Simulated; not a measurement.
# LaHg2: response to strain

Aim: deform LaHg2 (equal xx and yy strain of -1 %) and compute stress, forces and field gradients with LAPW, PAW and all-electron datasets made for the crystal.

Computed with an electronic-structure code (DFT LDA, scalar-relativistic, unless a step's input says otherwise).

## (1) The structure to begin with

The structure is hexagonal, space group P6/mmm (No. 191). Conventional cell: a = 4.958 Å, b = 4.958 Å, c = 3.640 Å, α = 90.00°, β = 90.00°, γ = 120.00°. La (site symmetry 6/mmm) has 12 Hg at 3.39 Å and 2 La at 3.64 Å as nearest neighbours. Around Hg (site symmetry -6m2) lie 3 Hg at 2.86 Å.

Coordinates:

```
CELL_PARAMETERS angstrom
4.95800 0.00000 0.00000
-2.47900 4.29375 0.00000
0.00000 0.00000 3.64000
ATOMIC_POSITIONS crystal
La 0.00000 0.00000 0.00000
Hg 0.33333 0.66667 0.50000
Hg 0.66667 0.33333 0.50000
```

Atoms are numbered in the order of the input: La1, Hg2, Hg3.

## (2) After the deformation

Space group P6/mmm before, P6/mmm after.

## (3) LAPW, all electrons

The input, input.yaml:

```yaml
crystal:
  lattice:
    - [4.9084183058, 0.0, 0.0]
    - [-2.454209153, 4.2508149453, 0.0]
    - [0.0, 0.0, 3.64]
  atoms:
    - { symbol: La, position: [0.0, 0.0, 0.0] }
    - { symbol: Hg, position: [0.3333333333, 0.6666666667, 0.5] }
    - { symbol: Hg, position: [0.6666666667, 0.3333333333, 0.5] }
kpoints:
  mp_grid: { grid: [8, 8, 9] }
  band_path:
    path:
      - [0.0, 0.0, 0.0]
      - [0.5, 0.0, 0.0]
      - [0.3333333333, 0.3333333333, 0.0]
      - [0.0, 0.0, 0.0]
      - [0.0, 0.0, 0.5]
      - [0.5, 0.0, 0.5]
      - [0.3333333333, 0.3333333333, 0.5]
      - [0.0, 0.0, 0.5]
      - [0.5, 0.0, 0.5]
    npoints: 5
scf:
  occupations: { method: fermi_dirac, width: 0.08 }
hamiltonian:
  xc: lda
  pseudopotentials: { kind: all_electron, lapw: { basis_error: 0.001 } }
output:
  forces: true
  stress: true
  eigenvalues: true
```

Run with:

```sh
dft run input.yaml --threads 1 --pin off --max-ram 4096MiB --backend cpu --events-out ev --progress --plain --runs-dir out
```

What it wrote, cut to the lines that bear on the results:

```text
LAPW: plane waves up to 8.248 Å⁻¹, error target 1.0e-3 eV per atom; small_component_spin mean_spin; La in spheres of 1.417 Å, 29 of its electrons in bands, Dirac shells []; Hg in spheres of 1.417 Å, 44 of its electrons in bands, Dirac shells []
[...]
Pseudopotentials: kind: all_electron
Pseudopotential: La, LAPW, valence charge 29, Koelling and Harmon's equation, gaussian nucleus
Pseudopotential: Hg, LAPW, valence charge 44, Koelling and Harmon's equation, gaussian nucleus
Functional definition: SPW92
[...]
Crystal: 3 atoms, lattice volume = 75.948 Å³
Basis set: ecut = 259.1738780564622 eV, 717 PW (Γ), exchange–correlation at level 2
Bands: 71, of which v1, the nominal top of the filled ones, is band 59 counted from 1 (58 counted from 0)
Symmetry: 24 space group operations
Space group: P6/mmm (ITA 191), of the structure as read, at distance tolerance 4.2e-5 Å
k-points: 50 of 576
[...]
SCF iter   1: F=—  HF=-1298015.432341 eV  |F-HF|=—  |Δ(HF+E_count)|=         —  Δρ=3.08e-2  dr2=2.07e0  ethr=1.77e-3  ⟨swp⟩=2.0  Hψ=21841  notcnv=0
[...]
SCF iter   9: F=-1298014.326367 eV  HF=-1298014.326367 eV  |F-HF|=2.33e-10  |Δ(HF+E_count)|=   1.44e-7  Δρ=3.67e-6  dr2=6.70e-9  ethr=1.59e-10  ⟨swp⟩=3.0  Hψ=10560  notcnv=0
[...]
NSCF: frozen V_eff on 41 k-points
SCF converged after 9 iterations
Free energy (F): -1298014.326367 eV
[...]
E sigma→0 (E₀):  -1298014.299540 eV
Entropy (-TS):   -0.053654 eV (-17.885 meV/atom)
Fermi energy:    18.334527 eV
[...]
--- Forces (eV/Å), atoms counted from 1 ---
  atom   1  La     0.00000000     0.00000000     0.00000000
  atom   2  Hg     0.00000000    -0.00000000     0.00000000
  atom   3  Hg    -0.00000000     0.00000000     0.00000000
[...]
--- Stress (GPa, compression-positive) ---
       -0.807945       0.000000       0.000000
        0.000000      -0.807945       0.000000
        0.000000       0.000000      -2.794900
  P = ⅓ Tr σ = -1.4703 GPa (-14.703 kbar)
--- Band table (eV; the first three rows and the last of 50) ---
[...]
```

It took 71 s on 1 thread of Arm Neoverse V2, shared host; peak memory 0.6 GiB.

Read from it: pressure -1.47 GPa; no gap.

## (4) PAW with frozen cores

The input, input.yaml:

```yaml
crystal:
  lattice:
    - [4.9084183058, 0.0, 0.0]
    - [-2.454209153, 4.2508149453, 0.0]
    - [0.0, 0.0, 3.64]
  atoms:
    - { symbol: La, position: [0.0, 0.0, 0.0] }
    - { symbol: Hg, position: [0.3333333333, 0.6666666667, 0.5] }
    - { symbol: Hg, position: [0.6666666667, 0.3333333333, 0.5] }
kpoints:
  mp_grid: { grid: [8, 8, 9] }
scf:
  occupations: { method: fermi_dirac, width: 0.08 }
hamiltonian:
  xc: lda
  pseudopotentials: { kind: paw }
output:
  forces: true
  stress: true
  eigenvalues: true
  efg: { contact_densities: true }
```

Run with:

```sh
dft run input.yaml --threads 1 --pin off --max-ram 4096MiB --backend cpu --events-out ev --progress --plain --runs-dir out
```

What it wrote, cut to the lines that bear on the results:

```text
La, Hg: output.efg is read without spin–orbit coupling, which moves field gradients at and beside such atoms by some per cent and up to a factor of two; PAW files take it under magnetization.noncollinear and magnetization.spin_orbit
[...]
Pseudopotentials: kind: paw
Pseudopotential: La, paw, valence charge 11, recommended cutoff 420 eV (normal)
Pseudopotential: Hg, paw, valence charge 20, recommended cutoff 420 eV (normal)
[... 1 set-up line as earlier in the session ...]
[...]
Crystal: 3 atoms, lattice volume = 75.948 Å³
Basis set: ecut = 420 eV, 1519 PW (Γ)
Bands: 31, of which v1, the nominal top of the filled ones, is band 26 counted from 1 (25 counted from 0)
[... 2 set-up lines as earlier in the session ...]
k-points: 50 of 576
[...]
  atom   1  La     0.00000000     0.00000000     0.00000000
  atom   2  Hg     0.00000000    -0.00000000     0.00000000
  atom   3  Hg    -0.00000000     0.00000000     0.00000000
[...]
--- Stress (GPa, compression-positive) ---
       -0.827935      -0.000000       0.000000
        0.000000      -0.827935       0.000000
        0.000000       0.000000      -2.813443
  P = ⅓ Tr σ = -1.4898 GPa (-14.898 kbar)
--- PAW observables at the nuclei: V_zz in 10²¹ V/m², potentials from the cell's mean, atoms counted from 1 ---
  atom   1  La V_zz =    +7.154915   η = 0.0000   by run symmetry: allowed
            electrostatic potential = -9880.846614 V   contact ρ = 2238442.483649 e/Å³
  atom   2  Hg V_zz =   +29.448615   η = 0.0000   by run symmetry: allowed
            electrostatic potential = -16795.884067 V   contact ρ = 14075628.883777 e/Å³
  atom   3  Hg V_zz =   +29.448615   η = 0.0000   by run symmetry: allowed
            electrostatic potential = -16795.884067 V   contact ρ = 14075628.883777 e/Å³
--- Band table (eV; the first three rows and the last of 50) ---
[...]
```

Run time: 8.4 s. Hardware: 1 thread of Arm Neoverse V2, shared host; peak memory 0.46 GiB.

In short: pressure -1.49 GPa; no gap; Vzz La1 7.15 (η = 0.00), Hg2 29.45 (η = 0.00) (10²¹ V/m²).

## (5) Datasets made for this crystal

Edit input.yaml of step 4 so:

```diff
@@ -15,3 +15,3 @@
   xc: lda
-  pseudopotentials: { kind: paw }
+  pseudopotentials: { kind: all_electron, datasets: crystal }
 output:
```

Run with:

```sh
dft run input.yaml --threads 1 --pin off --max-ram 4096MiB --backend cpu --events-out ev --progress --plain --runs-dir out
```

What it wrote, cut to the lines that bear on the results:

```text
[...]
band count auto-derived: 30 (N_el = 35.0; filled up to band 18; 22 by the electrons, moments and atoms)
La, Hg: output.efg is read without spin–orbit coupling, which moves field gradients at and beside such atoms by some per cent and up to a factor of two; PAW files take it under magnetization.noncollinear and magnetization.spin_orbit
[...]
[... 1 set-up line as earlier in the session ...]
Pseudopotential: La, paw, valence charge 11, recommended cutoff 260 eV (normal), Koelling and Harmon's equation, gaussian nucleus
Pseudopotential: Hg, paw, valence charge 12, recommended cutoff 260 eV (normal), Koelling and Harmon's equation, gaussian nucleus
[... 1 set-up line as earlier in the session ...]
[...]
Crystal: 3 atoms, lattice volume = 75.948 Å³
Basis set: ecut = 260 eV, 717 PW (Γ)
Bands: 30, of which v1, the nominal top of the filled ones, is band 18 counted from 1 (17 counted from 0)
[...]
  atom   2  Hg     0.00000000    -0.00000000     0.00000000
  atom   3  Hg    -0.00000000     0.00000000     0.00000000
[...]
--- Stress (GPa, compression-positive) ---
       -0.804025      -0.000000       0.000000
        0.000000      -0.804025       0.000000
        0.000000       0.000000      -2.795628
  P = ⅓ Tr σ = -1.4679 GPa (-14.679 kbar)
--- PAW observables at the nuclei: V_zz in 10²¹ V/m², potentials from the cell's mean, atoms counted from 1 ---
  atom   1  La V_zz =    +7.203023   η = 0.0000   by run symmetry: allowed
            electrostatic potential = -9875.970756 V   contact ρ = 2237955.425468 e/Å³
  atom   2  Hg V_zz =   +29.344607   η = 0.0000   by run symmetry: allowed
            electrostatic potential = -16789.147827 V   contact ρ = 14066391.483434 e/Å³
  atom   3  Hg V_zz =   +29.344607   η = 0.0000   by run symmetry: allowed
            electrostatic potential = -16789.147827 V   contact ρ = 14066391.483434 e/Å³
--- Band table (eV; the first three rows and the last of 50) ---
[... band rows left out ...]
[...]
```

It took 16 s on 1 thread of Arm Neoverse V2, shared host; peak memory 0.62 GiB.

Result: pressure -1.47 GPa; no gap; Vzz La1 7.20 (η = 0.00), Hg2 29.34 (η = 0.00) (10²¹ V/m²).

## (6) Side by side

Stress (GPa, compression positive):

| method | xx | yy | zz | yz | xz | xy |
| --- | --- | --- | --- | --- | --- | --- |
| LAPW | -0.81 | -0.81 | -2.79 | 0.00 | 0.00 | 0.00 |
| PAW | -0.83 | -0.83 | -2.81 | 0.00 | 0.00 | 0.00 |
| crystal datasets | -0.80 | -0.80 | -2.80 | 0.00 | 0.00 | 0.00 |

| method | pressure (GPa) | Vzz La1 (10²¹ V/m²) | Vzz Hg2 (10²¹ V/m²) | SCF cycles, all passes |
| --- | --- | --- | --- | --- |
| LAPW | -1.47 | – | – | 9 |
| PAW | -1.49 | 7.15 | 29.45 | 6 |
| crystal datasets | -1.47 | 7.20 | 29.34 | 9 |

## (7) What came out

```
                                 quantity                                              value
                                 pressure  LAPW -1.47, PAW -1.49, crystal datasets -1.47 GPa
largest shear or deviatoric stress (LAPW)                                           1.32 GPa
```

What this shows: The largest part of the stress beyond the pressure is 1.32 GPa in size, in the zz component; the atoms are carried along and not relaxed. No run of the undeformed cell stands beside it, so the pressure holds what the given cell had before the change. PAW: stress within 0.02 GPa of LAPW. Crystal datasets: stress within 0.01 GPa of LAPW. Spin-orbit coupling is left out, though the cell holds Hg; in elements this heavy it can shift bands and gaps by tenths of an eV.
